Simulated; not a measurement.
# Os: a slab and its surfaces, (10-10), 8 layers

What do the surfaces of Os (10-10), 8 layers cost, and how tightly do they hold an electron? The runs shown use PAW and LAPW. Its runs: bulk cell relaxed (PAW); bulk in the slab's orientation (LAPW and PAW); the reference run (PAW); atoms relaxed (PAW).

Computed with an electronic-structure code (DFT PBE, with the methods named in each step, unless a step's input says otherwise).

4 further runs of the same task are left out: 4 that didn't finish.

**Experimental background.**

Rietveld refinement of room-temperature powder X-ray diffraction gives a = 2.7332 ± 0.0001 Å and c = 4.3182 ± 0.0001 Å for osmium metal present as a minor phase in a CsOs₂O₆ sample [2]. Zero-point motion and thermal expansion make these lengths larger than those of a static lattice, together by roughly 0.2%.

The E₂g optical phonon at the zone centre lies at 164.9 ± 0.1 cm⁻¹ at room temperature. This is the zero-pressure limit of a quadratic fit to Raman data from a high-purity single crystal in a diamond anvil cell, excited at 514 nm; some runs at 647 nm gave the same frequencies within uncertainty [1]. The initial pressure slope is 0.73 ± 0.05 cm⁻¹/GPa, with a quadratic term of −0.008 cm⁻¹/GPa² [1]. With a bulk modulus of 400 GPa taken from earlier work, the slope yields a mode Grüneisen parameter of 1.77 ± 0.12, significantly above an estimate from a previous experiment up to 4 GPa [1].

An Os L₃-edge EXAFS fit to a metal foil, with twelve neighbours in one shell, gives an Os–Os distance of 2.69 Å [3]. It merges the two slightly different neighbour distances of the hcp lattice, so the lattice constants are the sharper test.

Sources

[1] "Raman scattering in osmium under pressure" (2005, arXiv:cond-mat/0503272)
[2] "Specific Heat of the beta-Pyrochlore Oxide Superconductors CsOs2O6 and RbOs2O6" (2005, arXiv:cond-mat/0501736)
[3] "Non-trivial Topological Surface States Regulation of 1T-OsCoTe$_2$ Enables Selective C-C Coupling for Highly Efficient Photochemical CO$_2$ Reduction Toward C$_{2+}$ hydrocarbons" (2024, arXiv:2408.11369)

The runs below aren't set against these values.

## (1) The starting structure

Symmetry: P6_3/mmc, No. 194, hexagonal system. Conventional cell: a = 2.731 Å, b = 2.731 Å, c = 4.424 Å, α = 90.00°, β = 90.00°, γ = 120.00°. Os (site symmetry -6m2) is surrounded by 12 Os at 2.72 to 2.73 Å.

Structure file:

```xyz
2
Lattice="2.7306 0.0000 0.0000 -1.3653 2.3648 0.0000 0.0000 0.0000 4.4236" Properties=species:S:1:pos:R:3 pbc="T T T"
Os    0.0000    1.5765    1.1059
Os    1.3653    0.7883    3.3177
```

Atoms are numbered in the order of the input: Os1, Os2.

## (2) Bulk cell relaxed, PAW

input.yaml reads:

```yaml
crystal:
  lattice:
    - [2.7305981567, 0.0, 0.0]
    - [-1.3652990784, 2.3647673712, 0.0]
    - [0.0, 0.0, 4.4235690139]
  atoms:
    - { symbol: Os, position: [0.3333333333, 0.6666666667, 0.25] }
    - { symbol: Os, position: [0.6666666667, 0.3333333333, 0.75] }
kpoints:
  mp_grid: { grid: [18, 18, 10] }
scf:
  occupations: { method: fermi_dirac, width: 0.05 }
hamiltonian:
  xc: pbe
  pseudopotentials: { kind: paw }
output:
  forces: true
  stress: true
  write_density: true
  write_potential: true
  elf: true
  volumetric_format: npy
relax:
  f_tol: 0.005
  max_steps: 40
  cell: {}
```

On the command line:

```console
> dft run input.yaml --threads 3 --pin off --max-ram 8192MiB --backend cpu --events-out ev --progress --plain --runs-dir out
```

The log of the run (excerpt; [...] marks lines left out):

```text
[...]
Pseudopotentials: kind: paw
Pseudopotential: Os, paw, valence charge 16, recommended cutoff 420 eV (normal)
Functional definition: PBE
[...]
Crystal: 2 atoms, lattice volume = 28.564 Å³
Basis set: ecut = 420 eV, 573 PW (Γ), exchange–correlation on 40×40×60 points (8 copies of the dense FFT grid, shifted against one another)
Bands: 20, of which v1, the nominal top of the filled ones, is band 16 counted from 1 (15 counted from 0)
Symmetry: 24 space group operations
Space group: P63/mmc (ITA 194), of the structure as read, at distance tolerance 3.1e-5 Å
k-points: 222 of 3240
[...]
SCF iter   1: F=—  HF=-22769.072270 eV  |F-HF|=—  |Δ(HF+E_count)|=         —  Δρ=8.82e-3  dr2=7.77e-3  ethr=1.77e-3  ⟨swp⟩=4.8  Hψ=17432  notcnv=0
[...]
relax step   1: F+E_penalty+E_count = -22769.07709561 eV  Δ(F+E_penalty+E_count) = +0.000e0 eV  max|allowed force component| = 7.401e-17 eV/Å  Δτ_max = 0.0000 Å  P = -0.306 GPa  Ω = 28.564 Å³  (6 SCF iters, dr2 threshold 1.00e-7 eV, accepted)
[...]
relax step   3: F+E_penalty+E_count = -22769.09752987 eV  Δ(F+E_penalty+E_count) = -2.043e-2 eV  max|allowed force component| = 2.359e-16 eV/Å  Δτ_max = 0.0000 Å  P = -0.781 GPa  Ω = 28.612 Å³  energy of the carried Pulay correction = -1.770e-5 eV  (7 SCF iters, accepted)
[...]
relax step   4: F+E_penalty+E_count = -22769.09771289 eV  Δ(F+E_penalty+E_count) = -1.830e-4 eV  max|allowed force component| = 1.018e-16 eV/Å  Δτ_max = 0.0000 Å  P = +0.081 GPa  Ω = 28.549 Å³  energy of the carried Pulay correction = +1.644e-5 eV  (6 SCF iters, dr2 threshold 2.00e-7 eV, accepted)
[...]
```

## (3) The log goes on: bulk cell relaxed

Output, continued (excerpt; [...] marks lines left out):

```text
SCF iter   1: F=—  HF=-22769.097689 eV  |F-HF|=—  |Δ(HF+E_count)|=         —  Δρ=1.44e-5  dr2=3.80e-8  ethr=6.54e-11  ⟨swp⟩=3.0  Hψ=24566  notcnv=0
[...]
relax step   5: F+E_penalty+E_count = -22769.09771178 eV  Δ(F+E_penalty+E_count) = +1.115e-6 eV  max|allowed force component| = 1.712e-16 eV/Å  Δτ_max = 0.0000 Å  P = -0.000 GPa  Ω = 28.554 Å³  energy of the carried Pulay correction = +1.332e-5 eV  (6 SCF iters, accepted)
[...]
relax step   6: F+E_penalty+E_count = -22769.09767065 eV  Δ(F+E_penalty+E_count) = +4.113e-5 eV  max|allowed force component| = 1.758e-16 eV/Å  Δτ_max = 0.0000 Å  P = +0.001 GPa  Ω = 28.554 Å³  stress off target by 1.26e-2 GPa  SCF on the basis re-selected at this cell (its energy is not [...]
SCF converged after 8 iterations
Free energy (F): -22769.097671 eV
[...]
E sigma→0 (E₀):  -22769.091644 eV
Entropy (-TS):   -0.012054 eV (-6.027 meV/atom)
[...]
       -0.000000      -0.000000       0.012625
  P = ⅓ Tr σ = 0.0012 GPa (0.012 kbar)
--- Band table (eV; the first three rows and the last of 222) ---
  k-point 0: bands = ["-61.1890", "-61.0829", "-21.1571", "-20.2854", "-20.2854", "-20.1185", "-20.1185", "-20.0658", "14.6138", "17.7725", "22.4202", "22.4202", "22.6677", "23.2362", "23.2362", "23.8729", "23.8729", "25.3926", "27.0343", "27.0343"]
[...]
--- Relaxed structure (5 steps of the walk, 4 accepted, 1 SCFs on fresh bases) ---
  F+E_penalty+E_count = -22769.09767065 eV   max|allowed force component| = 1.758e-16 eV/Å   (the final SCF, on the basis selected at the relaxed cell)
  cell:  # Å, volume = 28.5542 Å³
    - [2.7530333802455367, 2.9104693448544396e-11, -4.461393769565984e-30]
    - [-1.3765166901479737, 2.3841968447446265, -3.6547762844684625e-19]
    - [3.7160283736253406e-34, -6.836678872351927e-19, 4.350276354421983]
  atoms:
    - { symbol: Os, position: [0.33333333333333337, 0.6666666666666667, 0.25000000000000006] }
    - { symbol: Os, position: [0.6666666666666665, 0.33333333333333337, 0.7500000000000001] }
```

Wall time 9.8 s (3 threads of Arm Neoverse V2, shared host); peak memory 0.41 GiB.

The steps of the relaxation:

```csv
step,energy from step 1 (eV/cell),largest force component (eV/Å),pressure (GPa),volume (Å³)
1,0.0000,0.0000,-0.31,28.56
2x,0.0244,0.0000,2.11,28.50
3,-0.0204,0.0000,-0.78,28.61
4,-0.0206,0.0000,0.08,28.55
5,-0.0206,0.0000,0.00,28.55
6,-0.0206,0.0000,0.00,28.55
```

Step 1 is the start. Step 6 repeats the geometry before on a plane-wave basis chosen anew for that cell, so the energy can jump there without any move; the table keeps such jumps. 1 step was tried and not accepted (marked x).

| input's cell | before | after | change |
| --- | --- | --- | --- |
| a (Å) | 2.731 | 2.753 | +0.8 % |
| b (Å) | 2.731 | 2.753 | +0.8 % |
| c (Å) | 4.424 | 4.350 | -1.7 % |
| volume (Å³/atom) | 14.28 | 14.28 | -0.0 % |

Result: pressure 0.00 GPa; no gap.

## (4) Bulk in the slab's orientation, LAPW

input.yaml reads:

```yaml
crystal:
  lattice:
    - [-1.3765166902, 2.3841968447, 0.0]
    - [0.0, 0.0, 4.3502763544]
    - [4.1295500703, 2.3841968448, 0.0]
  atoms:
    - { symbol: Os, position: [0.5, 0.25, 0.166666667] }
    - { symbol: Os, position: [0.0, 0.25, 0.666666667] }
    - { symbol: Os, position: [0.0, 0.75, 0.333333333] }
    - { symbol: Os, position: [0.5, 0.75, 0.833333333] }
kpoints:
  mp_grid: { grid: [15, 10, 9] }
scf:
  occupations: { method: fermi_dirac, width: 0.05 }
hamiltonian:
  xc: pbe
  pseudopotentials: { kind: all_electron, lapw: { basis_error: 0.001 } }
output:
  forces: true
  stress: true
  eigenvalues: true
```

On the command line:

```console
> dft run input.yaml --threads 3 --pin off --max-ram 8192MiB --backend cpu --events-out ev --progress --plain --runs-dir out
```

The log of the run (excerpt; [...] marks lines left out):

```text
LAPW: plane waves up to 8.721 Å⁻¹, error target 1.0e-3 eV per atom; small_component_spin mean_spin; Os in spheres of 1.347 Å, 40 of its electrons in bands, Dirac shells []
[...]
Pseudopotentials: kind: all_electron
Pseudopotential: Os, LAPW, valence charge 40, Koelling and Harmon's equation, gaussian nucleus
[... 1 set-up line as earlier in the session ...]
[...]
Crystal: 4 atoms, lattice volume = 57.108 Å³
Basis set: ecut = 289.755861605355 eV, 631 PW (Γ), exchange–correlation at level 2
Bands: 96, of which v1, the nominal top of the filled ones, is band 80 counted from 1 (79 counted from 0)
Symmetry: 16 space group operations
Space group: P63/mmc (ITA 194), of the structure as read, at distance tolerance 3.9e-5 Å
k-points: 240 of 1350
[...]
SCF iter   1: F=—  HF=-1877704.295231 eV  |F-HF|=—  |Δ(HF+E_count)|=         —  Δρ=2.84e-2  dr2=2.00e-1  ethr=1.25e-4  ⟨swp⟩=3.0  Hψ=144858  notcnv=0
[...]
SCF iter   9: F=-1877703.668923 eV  HF=-1877703.668923 eV  |F-HF|=1.05e-8  |Δ(HF+E_count)|=   1.86e-8  Δρ=4.63e-6  dr2=9.94e-9  ethr=9.62e-11  ⟨swp⟩=2.0  Hψ=67342  notcnv=0
[...]
SCF converged after 9 iterations
Free energy (F): -1877703.668923 eV
[...]
E sigma→0 (E₀):  -1877703.659950 eV
Entropy (-TS):   -0.017946 eV (-4.487 meV/atom)
Fermi energy:    31.978446 eV
[...]
--- Forces (eV/Å), atoms counted from 1 ---
  atom   1  Os    -0.02319817    -0.01339347    -0.00000000
  atom   2  Os    -0.02319817    -0.01339347    -0.00000000
  atom   3  Os     0.02319817     0.01339347     0.00000000
  atom   4  Os     0.02319817     0.01339347     0.00000000
[...]
--- Stress (GPa, compression-positive) ---
        0.033442       0.015877      -0.000000
        0.015877       0.015110      -0.000000
       -0.000000      -0.000000      -0.280378
  P = ⅓ Tr σ = -0.0773 GPa (-0.773 kbar)
--- Band table (eV; the first three rows and the last of 240) ---
[...]
```

It took 2.7 min on 3 threads of Arm Neoverse V2, shared host; peak memory 2.7 GiB.

This run gives: pressure -0.08 GPa; no gap; largest force 0.027 eV/Å.

## (5) Bulk in the slab's orientation, PAW

Edit input.yaml of step 4 so:

```diff
@@ -16,3 +16,3 @@
   xc: pbe
-  pseudopotentials: { kind: all_electron, lapw: { basis_error: 0.001 } }
+  pseudopotentials: { kind: paw }
 output:
@@ -21 +21,5 @@
   eigenvalues: true
+  write_density: true
+  write_potential: true
+  elf: true
+  volumetric_format: npy
```

On the command line:

```console
> dft run input.yaml --threads 3 --pin off --max-ram 8192MiB --backend cpu --events-out ev --progress --plain --runs-dir out
```

The log of the run (excerpt; [...] marks lines left out):

```text
[...]
[... 3 set-up lines as earlier in the session ...]
[...]
Crystal: 4 atoms, lattice volume = 57.108 Å³
Basis set: ecut = 420 eV, 1133 PW (Γ), exchange–correlation on 40×60×64 points (8 copies of the dense FFT grid, shifted against one another)
Bands: 39, of which v1, the nominal top of the filled ones, is band 32 counted from 1 (31 counted from 0)
[... 2 set-up lines as earlier in the session ...]
k-points: 240 of 1350
[...]
SCF iter   1: F=—  HF=-45538.195262 eV  |F-HF|=—  |Δ(HF+E_count)|=         —  Δρ=9.25e-3  dr2=1.77e-2  ethr=1.77e-3  ⟨swp⟩=5.8  Hψ=31398  notcnv=0  defer=11
[...]
SCF iter   6: F=-45538.204587 eV  HF=-45538.204587 eV  |F-HF|=1.32e-9  |Δ(HF+E_count)|=   2.15e-8  Δρ=3.10e-6  dr2=4.51e-9  ethr=1.56e-10  ⟨swp⟩=8.9  Hψ=51581  notcnv=0
the search or the solves at the SCF's close seem to have found levels that the self-consistency loop had missed (the run counts 1). By its estimate they hold under 1e-12 electrons; where the run keeps them, the occupations were computed again with them
[...]
SCF converged after 6 iterations
Free energy (F): -45538.204587 eV
[...]
E sigma→0 (E₀):  -45538.195613 eV
Entropy (-TS):   -0.017949 eV (-4.487 meV/atom)
Fermi energy:    25.399942 eV
[...]
--- Forces (eV/Å), atoms counted from 1 ---
  atom   1  Os    -0.02316469    -0.01337414    -0.00000000
  atom   2  Os    -0.02316469    -0.01337414    -0.00000000
  atom   3  Os     0.02316469     0.01337414     0.00000000
  atom   4  Os     0.02316469     0.01337414     0.00000000
[...]
--- Stress (GPa, compression-positive) ---
        0.028652       0.016086      -0.000000
        0.016086       0.010078      -0.000000
       -0.000000      -0.000000      -0.277324
  P = ⅓ Tr σ = -0.0795 GPa (-0.795 kbar)
--- Band table (eV; the first three rows and the last of 240) ---
[...]
```

Wall time 8.3 s (3 threads of Arm Neoverse V2, shared host); peak memory 0.61 GiB.

In short: pressure -0.08 GPa; no gap; largest force 0.027 eV/Å.

Density in a lattice plane of the grid's cell (edges 2.75 and 4.77 Å, at 0.250 of the third edge), which holds Os.

Values in e/Å³, 12 rows by 6 columns:
```
0.45 0.44 0.43 0.45 0.43 0.44
1.87 1.06 0.45 0.33 0.45 1.06
7.01 4.18 0.81 0.38 0.81 4.18
7.82 6.18 1.19 0.43 1.19 6.18
6.99 4.21 0.82 0.38 0.82 4.21
1.84 1.06 0.45 0.33 0.45 1.06
0.45 0.43 0.44 0.45 0.44 0.43
0.33 0.45 1.06 1.87 1.06 0.45
0.38 0.81 4.18 7.01 4.18 0.81
0.43 1.19 6.18 7.82 6.18 1.19
0.38 0.82 4.21 6.99 4.21 0.82
0.33 0.45 1.06 1.84 1.06 0.45
```
Columns run along the first of these edges and rows up along the second, over one cell in 6 and 12 even steps from the bottom left corner. Atoms in the plane (fractional): Os at (0.50, 0.17), Os at (0.00, 0.67).

ELF in the same plane.

Ten even steps from ' ' (0.24) to '@' (0.69):
```
::----::..          ..::----
......::::....  ....::::....
----::..................::--
%%%%**--    ......    --**%%
@@@@@@##::  ..::..  ::##@@@@
--**@@@@++  ..::..  ++@@@@**
::++@@@@++....--....++@@@@++
##%%@@%%==  ::--::  ==%%@@%%
@@@@%%++..  ::--::  ..++%%@@
++==::....::------::....::==
      ..::----::----::..    
  ....::::..........::::....
..........::------::........
....    --**%%%%%%**--    ..
::..  ::##@@@@@@@@@@##::  ..
::..  ++@@@@**--**@@@@++  ..
--....++@@@@++::++@@@@++....
--::  ==%%@@%%##%%@@%%==  ::
--::  ..++%%@@@@@@%%++..  ::
----::....::==++==::....::--
```
Columns run along the first of these edges and rows up along the second, over one cell in 14 and 20 even steps from the bottom left corner. Atoms in the plane (fractional): Os at (0.50, 0.17), Os at (0.00, 0.67).

Both are smooth fields of the valence electrons: close to the nuclei they are not physical.

## (6) The slab

The slab cell holds 8 atoms: a = 2.753 Å, b = 4.350 Å, c = 23.947 Å, α = 90.00°, β = 90.00°, γ = 90.00°.

[end of part 1 of 2]
